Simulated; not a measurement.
# Nb5Si3: a trial structure relaxed, part 2 of 3

Where does Nb5Si3 go from the start given, structure reported for this formula (I4/mcm, No. 140)?

DFT PBE, scalar-relativistic, plane waves, PAW. The steps go on from the part before.

## (3) A loose first relaxation

Contents of input.yaml:

```yaml
crystal:
  lattice:
    - [-3.285, 3.285, 5.942]
    - [3.285, -3.285, 5.942]
    - [3.285, 3.285, -5.942]
  atoms:
    - { symbol: Nb, position: [0.816, 0.316, 0.832] }
    - { symbol: Nb, position: [0.316, 0.484, 0.5] }
    - { symbol: Nb, position: [0.484, 0.984, 0.168] }
    - { symbol: Nb, position: [0.984, 0.816, 0.5] }
    - { symbol: Nb, position: [0.684, 0.516, 0.5] }
    - { symbol: Nb, position: [0.184, 0.684, 0.168] }
    - { symbol: Nb, position: [0.016, 0.184, 0.5] }
    - { symbol: Nb, position: [0.516, 0.016, 0.832] }
    - { symbol: Nb, position: [0.0, 0.0, 0.0] }
    - { symbol: Nb, position: [0.5, 0.5, 0.0] }
    - { symbol: Si, position: [0.25, 0.25, 0.0] }
    - { symbol: Si, position: [0.75, 0.75, 0.0] }
    - { symbol: Si, position: [0.875, 0.375, 0.25] }
    - { symbol: Si, position: [0.375, 0.125, 0.5] }
    - { symbol: Si, position: [0.125, 0.625, 0.75] }
    - { symbol: Si, position: [0.625, 0.875, 0.5] }
basis:
  ecutwfc: 420
kpoints:
  mp_grid: { grid: [4, 4, 4] }
hamiltonian:
  xc: pbe
scf:
  occupations: { method: gaussian, width: 0.1 }
  lower_state_search: "off"
output:
  forces: true
  stress: true
  eigenvalues: true
relax:
  adjacent_minimum: "off"
  f_tol: 0.04
  max_steps: 70
  cell: { stress_tol: 0.4 }
```

Started as:

```bash
dft run input.yaml --threads 1 --pin off --max-ram 2560MiB --backend cpu --events-out ev --progress --plain --runs-dir out
```

Output:

```text
Warning: RAYON_NUM_THREADS=1 ignored (pool sized by the plan → 1); use --threads N
Engine: dft, aarch64-unknown-linux-gnu
Pseudopotentials: kind: paw
Pseudopotential: Nb, paw, valence charge 13, recommended cutoff 420 eV (normal), Nb.paw
Pseudopotential: Si, paw, valence charge 4, recommended cutoff 420 eV (normal), Si.paw
Functional definition: PBE
  parameter kappa = 0.804
  parameter beta = 0.06672455060314922
  exchange = pbe_x(kappa = kappa, mu = beta*pi^2/3)
  correlation = pbe_c(beta = beta)
Crystal: 16 atoms, lattice volume = 256.486 Å³
Basis set: ecut = 420 eV, 4995 PW (Γ), exchange–correlation on 108×108×108 points (8 copies of the dense FFT grid, shifted against one another)
Bands: 93, of which v1, the nominal top of the filled ones, is band 77 counted from 1 (76 counted from 0)
Symmetry: 16 space group operations
Space group: I4/mcm (ITA 140), of the structure as read, at distance tolerance 6.4e-5 Å
k-points: 13 of 64
Non-local potential: Nb, projectors of the file, l = 0: 3, l = 1: 2, l = 2: 2, l = 3: 1
Non-local potential: Si, projectors of the file, l = 0: 2, l = 1: 2, l = 2: 2
PAW form: soft (Blöchl's): semilocal exchange-correlation on the pseudo side does not see the compensation charge
PAW one-centre angular grid: Nb, 590 points (default); XC on 64 Gauss nodes
PAW one-centre angular grid: Si, 110 points (default); XC on 64 Gauss nodes
Initial density: superposition of atomic densities (neutral atoms: chi_scale 0, normalization atom), corrected by the library's trained network
Initial wavefunctions: pseudopotential atomic-orbital guess
Functional: x = pbe(κ = 0.804, μ = 0.2195149727645171), c = pbe(β = 0.06672455060314922)
SCF iter   1: F=—  HF=-49348.709065 eV  |F-HF|=—  |Δ(HF+E_count)|=         —  Δρ=2.93e-3  dr2=2.82e-2  ethr=1.77e-3  ⟨swp⟩=5.8  Hψ=4730  notcnv=0
preconditioner: auto → Kerker (q_TF=auto, 2.506 Å⁻¹)  [metal: Δε(μ)=0.094 eV  Ē_g=5.049 eV  σ=0.100 eV  W_gap=0.44  n_scr=60 (ndim 8)  ℏωp=19.9 eV  f_vac=0.000  D(μ)=3.48/eV (n_scr^D=14)]
SCF iter   2: F=—  HF=-49348.702679 eV  |F-HF|=—  |Δ(HF+E_count)|=   6.39e-3  Δρ=1.67e-3  dr2=1.16e-2  ethr=1.83e-5  ⟨swp⟩=1.9  Hψ=1445  notcnv=0
SCF iter   3: F=—  HF=-49348.700358 eV  |F-HF|=—  |Δ(HF+E_count)|=   2.32e-3  Δρ=2.59e-4  dr2=2.40e-4  ethr=7.51e-6  ⟨swp⟩=2.0  Hψ=1603  notcnv=0
SCF iter   4: F=—  HF=-49348.700296 eV  |F-HF|=—  |Δ(HF+E_count)|=   6.15e-5  Δρ=9.33e-5  dr2=2.89e-5  ethr=1.56e-7  ⟨swp⟩=2.0  Hψ=1593  notcnv=0
SCF iter   5: F=—  HF=-49348.699963 eV  |F-HF|=—  |Δ(HF+E_count)|=   3.34e-4  Δρ=1.92e-5  dr2=1.00e-6  ethr=1.88e-8  ⟨swp⟩=2.0  Hψ=1587  notcnv=0
SCF iter   6: F=-49348.699962 eV  HF=-49348.699962 eV  |F-HF|=1.09e-8  |Δ(HF+E_count)|=   1.87e-7  Δρ=3.28e-6  dr2=2.73e-8  ethr=6.49e-11  ⟨swp⟩=9.3  Hψ=4690  notcnv=0
SCF 1 converged in 6 iterations: F = -49348.699962 eV  dr2 = 2.73e-8
relax step   1: F+E_penalty+E_count = -49348.69996232 eV  Δ(F+E_penalty+E_count) = +0.000e0 eV  max|allowed force component| = 6.501e-1 eV/Å  Δτ_max = 0.0000 Å  P = +2.442 GPa  Ω = 256.486 Å³  (6 SCF iters, dr2 threshold 1.00e-7 eV, accepted)
Crystal: 16 atoms, lattice volume = 265.697 Å³
Basis set: ecut = 420 eV, 5165 PW (Γ), exchange–correlation on 108×108×108 points (8 copies of the dense FFT grid, shifted against one another)
Initial density: handed on by an earlier stage of this run
Initial wavefunctions: those handed on with the density
iter 1 solved again at ethr=2.20e-4 eV; its pass at ethr=3.10e-3 eV (dr2=3.39e-1 eV) is discarded
SCF iter   1: F=—  HF=-49348.607488 eV  |F-HF|=—  |Δ(HF+E_count)|=         —  Δρ=7.60e-3  dr2=3.34e-1  ethr=2.20e-4  ⟨swp⟩=1.2  Hψ=5762  notcnv=0
preconditioner: auto → Kerker (q_TF=auto, 2.491 Å⁻¹)  [metal: Δε(μ)=0.011 eV  Ē_g=4.921 eV  σ=0.100 eV  W_gap=0.06  n_scr=68 (ndim 8)  ℏωp=19.6 eV  f_vac=0.000  D(μ)=3.45/eV (n_scr^D=14)]
SCF iter   2: F=—  HF=-49348.582834 eV  |F-HF|=—  |Δ(HF+E_count)|=   2.47e-2  Δρ=4.35e-3  dr2=1.07e-1  ethr=2.17e-4  ⟨swp⟩=1.0  Hψ=1209  notcnv=0
SCF iter   3: F=—  HF=-49348.570597 eV  |F-HF|=—  |Δ(HF+E_count)|=   1.22e-2  Δρ=6.18e-4  dr2=2.37e-3  ethr=6.95e-5  ⟨swp⟩=2.0  Hψ=1483  notcnv=0
SCF iter   4: F=—  HF=-49348.570244 eV  |F-HF|=—  |Δ(HF+E_count)|=   3.53e-4  Δρ=1.23e-4  dr2=7.83e-5  ethr=1.54e-6  ⟨swp⟩=2.0  Hψ=1657  notcnv=0
SCF iter   5: F=—  HF=-49348.569898 eV  |F-HF|=—  |Δ(HF+E_count)|=   3.46e-4  Δρ=2.24e-5  dr2=2.52e-6  ethr=5.08e-8  ⟨swp⟩=2.0  Hψ=1664  notcnv=0
SCF iter   6: F=-49348.569897 eV  HF=-49348.569897 eV  |F-HF|=3.64e-8  |Δ(HF+E_count)|=   6.54e-7  Δρ=4.59e-6  dr2=7.20e-8  ethr=1.04e-9  ⟨swp⟩=7.0  Hψ=4554  notcnv=0
SCF 2 converged in 6 iterations: F = -49348.569897 eV  dr2 = 7.20e-8
relax step   2: F+E_penalty+E_count = -49348.56989729 eV  Δ(F+E_penalty+E_count) = +1.301e-1 eV  max|allowed force component| = 5.163e-1 eV/Å  Δτ_max = 0.0603 Å  P = -3.431 GPa  Ω = 265.697 Å³  energy of the carried Pulay correction = -1.819e-3 eV  (6 SCF iters, dr2 threshold 1.60e-6 eV, rejected (line search))
Crystal: 16 atoms, lattice volume = 260.565 Å³
Basis set: ecut = 420 eV, 5075 PW (Γ), exchange–correlation on 108×108×108 points (8 copies of the dense FFT grid, shifted against one another)
iter 1 solved again at ethr=1.02e-4 eV; its pass at ethr=3.10e-3 eV (dr2=1.56e-1 eV) is discarded
SCF iter   1: F=—  HF=-49348.807304 eV  |F-HF|=—  |Δ(HF+E_count)|=         —  Δρ=6.52e-3  dr2=1.65e-1  ethr=1.02e-4  ⟨swp⟩=1.4  Hψ=5771  notcnv=0
preconditioner: auto → Kerker (q_TF=auto, 2.499 Å⁻¹)  [metal: Δε(μ)=0.086 eV  Ē_g=4.969 eV  σ=0.100 eV  W_gap=0.44  n_scr=60 (ndim 8)  ℏωp=19.8 eV  f_vac=0.000  D(μ)=3.34/eV (n_scr^D=14)]
SCF iter   2: F=—  HF=-49348.794939 eV  |F-HF|=—  |Δ(HF+E_count)|=   1.24e-2  Δρ=3.75e-3  dr2=5.37e-2  ethr=1.02e-4  ⟨swp⟩=1.0  Hψ=1209  notcnv=0
SCF iter   3: F=—  HF=-49348.788736 eV  |F-HF|=—  |Δ(HF+E_count)|=   6.20e-3  Δρ=5.02e-4  dr2=1.12e-3  ethr=3.48e-5  ⟨swp⟩=2.0  Hψ=1404  notcnv=0
SCF iter   4: F=—  HF=-49348.788520 eV  |F-HF|=—  |Δ(HF+E_count)|=   2.16e-4  Δρ=9.35e-5  dr2=3.14e-5  ethr=7.29e-7  ⟨swp⟩=2.0  Hψ=1642  notcnv=0
SCF iter   5: F=—  HF=-49348.788521 eV  |F-HF|=—  |Δ(HF+E_count)|=   9.02e-7  Δρ=2.00e-5  dr2=1.48e-6  ethr=2.04e-8  ⟨swp⟩=2.0  Hψ=1639  notcnv=0
SCF iter   6: F=—  HF=-49348.788203 eV  |F-HF|=—  |Δ(HF+E_count)|=   3.18e-4  Δρ=4.05e-6  dr2=4.59e-8  ethr=9.61e-10  ⟨swp⟩=2.0  Hψ=1683  notcnv=0
SCF iter   7: F=-49348.788203 eV  HF=-49348.788203 eV  |F-HF|=4.00e-10  |Δ(HF+E_count)|=   6.62e-9  Δρ=7.63e-7  dr2=1.29e-9  ethr=6.65e-12  ⟨swp⟩=6.5  Hψ=4545  notcnv=0
SCF 3 converged in 7 iterations: F = -49348.788203 eV  dr2 = 1.29e-9
relax step   3: F+E_penalty+E_count = -49348.78820334 eV  Δ(F+E_penalty+E_count) = -8.824e-2 eV  max|allowed force component| = 7.846e-2 eV/Å  Δτ_max = 0.0458 Å  P = -0.689 GPa  Ω = 260.565 Å³  energy of the carried Pulay correction = -8.134e-4 eV  (7 SCF iters, accepted)
[... 12 lines left out ...]
relax step   4: F+E_penalty+E_count = -49348.76263108 eV  Δ(F+E_penalty+E_count) = +2.557e-2 eV  max|allowed force component| = 1.488e-1 eV/Å  Δτ_max = 0.0228 Å  P = +0.575 GPa  Ω = 259.106 Å³  energy of the carried Pulay correction = -5.241e-4 eV  (6 SCF iters, dr2 threshold 1.60e-6 eV, rejected (line search))
[... 11 lines left out ...]
relax step   5: F+E_penalty+E_count = -49348.80048488 eV  Δ(F+E_penalty+E_count) = -1.228e-2 eV  max|allowed force component| = 2.681e-3 eV/Å  Δτ_max = 0.0095 Å  P = +0.039 GPa  Ω = 259.637 Å³  energy of the carried Pulay correction = -6.296e-4 eV  (6 SCF iters, accepted)
Initial wavefunctions: pseudopotential atomic-orbital guess (no wavefunctions were taken with the density)
iter 1 solved again at ethr=1.37e-7 eV; its pass at ethr=3.10e-3 eV (dr2=2.11e-4 eV) is discarded
SCF iter   1: F=—  HF=-49348.801517 eV  |F-HF|=—  |Δ(HF+E_count)|=         —  Δρ=3.39e-5  dr2=1.90e-7  ethr=1.37e-7  ⟨swp⟩=3.4  Hψ=7481  notcnv=0
preconditioner: auto → Kerker (q_TF=auto, 2.501 Å⁻¹)  [metal: Δε(μ)=0.041 eV  Ē_g=4.990 eV  σ=0.100 eV  W_gap=0.23  n_scr=68 (ndim 8)  ℏωp=19.8 eV  f_vac=0.000  D(μ)=3.51/eV (n_scr^D=14)]
SCF iter   2: F=—  HF=-49348.801191 eV  |F-HF|=—  |Δ(HF+E_count)|=   3.27e-4  Δρ=1.72e-5  dr2=4.65e-8  ethr=1.23e-10  ⟨swp⟩=2.3  Hψ=2237  notcnv=0
iter 3 did not close the SCF: its close was put off for the readings that it lacked (scf_convergence_deferred on its scf_iter line)
SCF iter   3: F=-49348.801192 eV  HF=-49348.801192 eV  |F-HF|=9.60e-10  |Δ(HF+E_count)|=   1.08e-6  Δρ=9.74e-7  dr2=5.38e-10  ethr=3.02e-11  ⟨swp⟩=2.8  Hψ=2145  notcnv=0
iter 4 did not close the SCF: its close was put off for the readings that it lacked (scf_convergence_deferred on its scf_iter line)
SCF iter   4: F=-49348.801192 eV  HF=-49348.801192 eV  |F-HF|=2.18e-11  |Δ(HF+E_count)|=   1.06e-9  Δρ=1.44e-7  dr2=3.31e-11  ethr=1.00e-12  ⟨swp⟩=1.2  Hψ=1299  notcnv=0
iter 5 did not close the SCF: its close was put off for the readings that it lacked (scf_convergence_deferred on its scf_iter line)
SCF iter   5: F=-49348.801192 eV  HF=-49348.801192 eV  |F-HF|=7.28e-12  |Δ(HF+E_count)|=  4.37e-11  Δρ=3.98e-8  dr2=4.67e-12  ethr=1.00e-12  ⟨swp⟩=1.0  Hψ=1209  notcnv=0
iter 6 did not close the SCF: its close was put off for the readings that it lacked (scf_convergence_deferred on its scf_iter line)
SCF iter   6: F=-49348.801192 eV  HF=-49348.801192 eV  |F-HF|=7.28e-12  |Δ(HF+E_count)|=    0.00e0  Δρ=8.31e-9  dr2=1.58e-13  ethr=1.00e-12  ⟨swp⟩=1.0  Hψ=1209  notcnv=0
SCF iter   7: F=-49348.801192 eV  HF=-49348.801192 eV  |F-HF|=1.46e-11  |Δ(HF+E_count)|=    0.00e0  Δρ=3.50e-9  dr2=1.70e-14  ethr=1.00e-12  ⟨swp⟩=1.7  Hψ=2644  notcnv=0
SCF 6 converged in 7 iterations: F = -49348.801192 eV  dr2 = 1.70e-14
relax step   6: F+E_penalty+E_count = -49348.80119175 eV  Δ(F+E_penalty+E_count) = -7.069e-4 eV  max|allowed force component| = 2.683e-3 eV/Å  Δτ_max = 0.0000 Å  P = +0.039 GPa  Ω = 259.637 Å³  stress off target by 5.66e-2 GPa  SCF on the basis re-selected at this cell (its energy is not comparable with the rows above)  (7 SCF iters)
basis re-selected at this cell: Δ(F+E_penalty+E_count) = -7.069e-4 eV, ΔP = +0.001 GPa vs the last step (what re-selecting the basis moved, of the pressure what is left beyond the Pulay correction that the steps carried, after the strain that the cell walked since its last selection, with what the two solves' SCF thresholds leave and, on support functions, any second-order correction that the steps lacked; it is no measure of the basis error at this ecutwfc). This SCF's stress stands 5.66e-2 GPa from its target on what of the cell is left free (relax.cell.stress_tol is 4.00e-1 GPa) and its largest allowed force component is 2.68e-3 eV/Å (relax.f_tol is 4.00e-2 eV/Å): within both
SCF converged after 7 iterations
Free energy (F): -49348.801192 eV
Harris-Foulkes:  -49348.801192 eV  (|F-HF|=1.46e-11)
Internal energy: -49348.783637 eV  (E = F + TS)
E sigma→0 (E₀):  -49348.792414 eV
Entropy (-TS):   -0.017555 eV (-1.097 meV/atom)
Fermi energy:    16.224734 eV
--- Per-component energies (eV) ---
  E_band       = -736.818679
  E_kinetic    = 4199.398330
  E_local      = -7996.844538  (includes V_loc(G=0)·N_el)
  E_nonlocal   = 1343.986335
  E_hartree    = 2613.991520
  E_xc         = -2098.078703
  E_vxc        = -2425.586828  (∫ρ·V_xc dr)
  E_paw        = -33808.273209  (= ΣΔE_a)
  E_vpaw       = -1085.755124  (= ΣTr[D̂ρ^β])
  E_aug_tail   = 0.000105  (compensation charges beyond the density's cutoff)
  E_ewald      = -13602.963476
  E_smearing   = -0.017555  (= −TS)
  E_closure    = 0.000000  (closes the sum)
  Σ components = -49348.801192   (vs F -49348.801192, Δ=0.00e0)
--- Forces (eV/Å), atoms counted from 1 ---
  atom   1  Nb    -0.00203541    -0.00203541     0.00268318
  atom   2  Nb     0.00203541    -0.00203541     0.00268318
  atom   3  Nb     0.00203541     0.00203541     0.00268318
  atom   4  Nb    -0.00203541     0.00203541     0.00268318
  atom   5  Nb    -0.00203541     0.00203541    -0.00268318
  atom   6  Nb     0.00203541     0.00203541    -0.00268318
  atom   7  Nb     0.00203541    -0.00203541    -0.00268318
  atom   8  Nb    -0.00203541    -0.00203541    -0.00268318
  atom   9  Nb     0.00000000    -0.00000000     0.00000000
  atom  10  Nb     0.00000000     0.00000000     0.00000000
  atom  11  Si     0.00000000     0.00000000     0.00000000
  atom  12  Si    -0.00000000    -0.00000000     0.00000000
  atom  13  Si     0.00242473     0.00242473     0.00000000
  atom  14  Si    -0.00242473     0.00242473     0.00000000
  atom  15  Si    -0.00242473    -0.00242473     0.00000000
  atom  16  Si     0.00242473    -0.00242473     0.00000000
  max |Σ_I F_I| component: 2.60e-18 eV/Å
--- Stress (GPa, compression-positive) ---
        0.030882       0.000000       0.000000
        0.000000       0.030882       0.000000
        0.000000       0.000000       0.056625
  P = ⅓ Tr σ = 0.0395 GPa (0.395 kbar)
--- Band table (eV; the first three rows and the last of 13) ---
  k-point 0: bands = ["-38.8213", "-38.7664", "-38.7624", "-38.7624", "-38.7353", "-38.7332", "-38.7175", "-38.7175", "-38.6021", "-38.5886", "-15.1921", "-15.1694", "-15.1674", "-15.1533", "-15.1533", "-15.0560", "-15.0364", "-15.0364", "-14.9825", "-14.9825", "-14.9312", "-14.9065", "-14.8812", "-14.8394", "-14.8394", "-14.8141", "-14.8048", "-14.7901", "-14.7196", "-14.6963", "-14.6963", "-14.6739", "-14.6277", "-14.6277", "-14.6053", "-14.6053", "-14.5347", "-14.5203", "-14.5203", "-14.5011", "5.2630", "6.4135", "7.8222", "8.3121", "8.8680", "8.8680", "10.8508", "10.8598", "11.3414", "11.5267", "11.5267", "11.5965", "12.4887", "12.4887", "12.7672", "12.8455", "12.9922", "12.9922", "13.2125", "13.2125", "13.2525", "13.5928", "13.7407", "13.9935", "13.9935", "14.0545", "14.1516", "14.3621", "14.8044", "14.8044", "14.9786", "15.1166", "15.1509", "15.1636", "15.4511", "15.5777", "15.5777", "16.5957", "16.5957", "16.9967", "17.1734", "17.1734", "17.2950", "17.2967", "17.5739", "17.5762", "17.5762", "17.6004", "17.6485", "17.6485", "17.9585", "18.3597", "18.5584"]
  k-point 1: bands = ["-38.8092", "-38.7762", "-38.7677", "-38.7624", "-38.7329", "-38.7260", "-38.7235", "-38.7217", "-38.5959", "-38.5911", "-15.2028", "-15.1614", "-15.1232", "-15.1186", "-15.1071", "-15.0950", "-15.0325", "-15.0298", "-15.0219", "-15.0160", "-14.9700", "-14.8961", "-14.8773", "-14.8566", "-14.8360", "-14.8104", "-14.7995", "-14.7722", "-14.7384", "-14.7170", "-14.6723", "-14.6584", "-14.6232", "-14.6224", "-14.5993", "-14.5964", "-14.5422", "-14.5307", "-14.5271", "-14.5145", "5.6684", "6.4132", "7.8145", "8.1230", "8.3571", "8.4991", "10.9580", "11.0298", "11.2490", "11.2708", "11.4950", "12.1036", "12.4755", "12.5924", "12.6218", "12.8859", "13.0764", "13.1663", "13.2534", "13.3888", "13.5387", "13.6674", "13.7342", "13.7966", "14.0416", "14.0991", "14.2280", "14.4087", "14.4501", "14.5394", "14.6553", "14.7872", "14.9047", "14.9616", "15.3812", "15.8782", "16.1813", "16.3897", "16.6096", "16.8430", "17.0762", "17.2777", "17.3387", "17.5776", "17.5960", "17.6984", "17.7314", "17.9178", "18.0265", "18.1530", "18.2192", "18.4285", "18.7650"]
  k-point 2: bands = ["-38.7894", "-38.7853", "-38.7750", "-38.7625", "-38.7362", "-38.7319", "-38.7291", "-38.7134", "-38.5935", "-38.5904", "-15.2088", "-15.1251", "-15.1147", "-15.0910", "-15.0903", "-15.0631", "-15.0610", "-15.0373", "-15.0136", "-14.9843", "-14.9829", "-14.9347", "-14.9141", "-14.9095", "-14.8356", "-14.8223", "-14.8133", "-14.7399", "-14.7342", "-14.7199", "-14.7050", "-14.6273", "-14.6047", "-14.6035", "-14.6008", "-14.5944", "-14.5655", "-14.5284", "-14.5264", "-14.5199", "6.2995", "6.4229", "7.5494", "7.9678", "7.9909", "8.0927", "10.7516", "10.9840", "11.5009", "11.5114", "11.6010", "12.2444", "12.3131", "12.8206", "12.8308", "12.8468", "12.8968", "13.0345", "13.0953", "13.1329", "13.6101", "13.8680", "13.9095", "13.9690", "14.0619", "14.1715", "14.2825", "14.3626", "14.3628", "14.5267", "14.5515", "14.7783", "14.8558", "15.1213", "15.1932", "15.6220", "15.9412", "16.2545", "16.7524", "17.0032", "17.1866", "17.3951", "17.5238", "17.5319", "17.7629", "17.8101", "17.8757", "17.9623", "17.9912", "18.1262", "18.1411", "18.5329", "18.5412"]
  k-point 12: bands = ["-38.8037", "-38.7664", "-38.7664", "-38.7625", "-38.7568", "-38.7393", "-38.7134", "-38.7134", "-38.6021", "-38.5827", "-15.1704", "-15.1704", "-15.1528", "-15.1192", "-15.0775", "-15.0751", "-15.0714", "-15.0714", "-15.0153", "-14.9829", "-14.9721", "-14.9721", "-14.8299", "-14.8299", "-14.8196", "-14.8070", "-14.7972", "-14.7548", "-14.7443", "-14.7057", "-14.7057", "-14.7019", "-14.6094", "-14.6002", "-14.6002", "-14.5665", "-14.5665", "-14.5421", "-14.5421", "-14.4944", "5.6862", "6.4953", "7.3875", "8.1219", "8.8043", "8.8043", "10.8074", "11.0992", "11.3487", "11.5626", "11.5626", "11.8102", "11.9734", "11.9734", "12.0009", "12.5537", "12.5772", "13.2324", "13.2324", "13.5847", "13.6723", "13.6723", "14.0218", "14.0722", "14.0722", "14.3573", "14.6776", "14.6864", "14.7885", "15.0517", "15.3711", "15.3711", "15.5148", "15.5765", "15.5765", "15.9120", "15.9416", "15.9416", "16.0087", "16.2524", "16.4001", "16.4001", "16.6738", "16.9555", "16.9951", "17.0125", "17.0163", "17.0163", "17.8086", "17.9969", "18.2835", "18.7079", "18.9445"]
--- Relaxed structure (5 steps of the walk, 3 accepted, 1 SCFs on fresh bases) ---
  F+E_penalty+E_count = -49348.80119175 eV   max|allowed force component| = 2.683e-3 eV/Å   (the final SCF, on the basis selected at the relaxed cell)
  cell:  # Å, volume = 259.6374 Å³
    - [-3.298241187656611, 3.298241187656611, 5.966813471495668]
    - [3.298241187656611, -3.298241187656611, 5.966813471495668]
    - [3.298241187656611, 3.298241187656611, -5.966813471495668]
  atoms:
    - { symbol: Nb, position: [0.8151113800011762, 0.3151113800011762, 0.8320435860852419] }
    - { symbol: Nb, position: [0.3151113800011762, 0.4830677939159346, 0.5000000000000001] }
    - { symbol: Nb, position: [0.48306779391593435, 0.9830677939159345, 0.1679564139147583] }
    - { symbol: Nb, position: [0.9830677939159344, 0.815111380001176, 0.5000000000000001] }
    - { symbol: Nb, position: [0.684888619998824, 0.5169322060840656, 0.5000000000000001] }
    - { symbol: Nb, position: [0.18488861999882383, 0.684888619998824, 0.16795641391475835] }
    - { symbol: Nb, position: [0.016932206084065565, 0.18488861999882383, 0.5000000000000001] }
    - { symbol: Nb, position: [0.5169322060840658, 0.016932206084065593, 0.8320435860852419] }
    - { symbol: Nb, position: [3.1797230466118476e-20, 3.179723046611827e-20, 1.3201852937418627e-19] }
    - { symbol: Nb, position: [0.5, 0.5, 1.3201852937418603e-19] }
    - { symbol: Si, position: [0.25, 0.25, 1.3201852937418627e-19] }
    - { symbol: Si, position: [0.75, 0.75, 1.3201852937418632e-19] }
    - { symbol: Si, position: [0.8707426413627972, 0.370742641362797, 0.24148528272559416] }
    - { symbol: Si, position: [0.37074264136279717, 0.129257358637203, 0.5000000000000002] }
    - { symbol: Si, position: [0.129257358637203, 0.6292573586372031, 0.7585147172744061] }
    - { symbol: Si, position: [0.629257358637203, 0.8707426413627972, 0.5000000000000002] }
```

Run time: 2.4 min. Hardware: 1 thread of Arm Neoverse V2, shared host; peak memory 0.67 GiB.

Step by step:

| step | E - E(step 1) (eV/cell) | largest force component (eV/Å) | pressure (GPa) | volume (Å³) |
| --- | --- | --- | --- | --- |
| 1 | 0.0000 | 0.6501 | 2.44 | 256.49 |
| 2 | 0.1301 | 0.5163 | -3.43 | 265.70 |
| 3 | -0.0882 | 0.0785 | -0.69 | 260.56 |
| 4 | -0.0627 | 0.1488 | 0.58 | 259.11 |
| 5 | -0.1005 | 0.0027 | 0.04 | 259.64 |
| 6 | -0.1012 | 0.0027 | 0.04 | 259.64 |

Step 1 is the start. Step 6 repeats the geometry before it on a plane-wave basis chosen anew for that cell, so its energy need not be comparable with the rows above. Steps 2, 4 were tried and not accepted.

Lengths and angles in the start's conventional setting:

|  | before | after | change |
| --- | --- | --- | --- |
| a (Å) | 6.570 | 6.596 | +0.4 % |
| b (Å) | 6.570 | 6.596 | +0.4 % |
| c (Å) | 11.884 | 11.934 | +0.4 % |
| volume (Å³/atom) | 16.03 | 16.23 | +1.2 % |
| shortest distance (Å) | 2.323 | 2.412 | +3.8 % |
| space group (0.01 Å) | I4/mcm | I4/mcm | same |

The run keeps the 16 symmetry operations of the start, so it could not have lowered the symmetry.

(Part 2 of 3 ends here.)
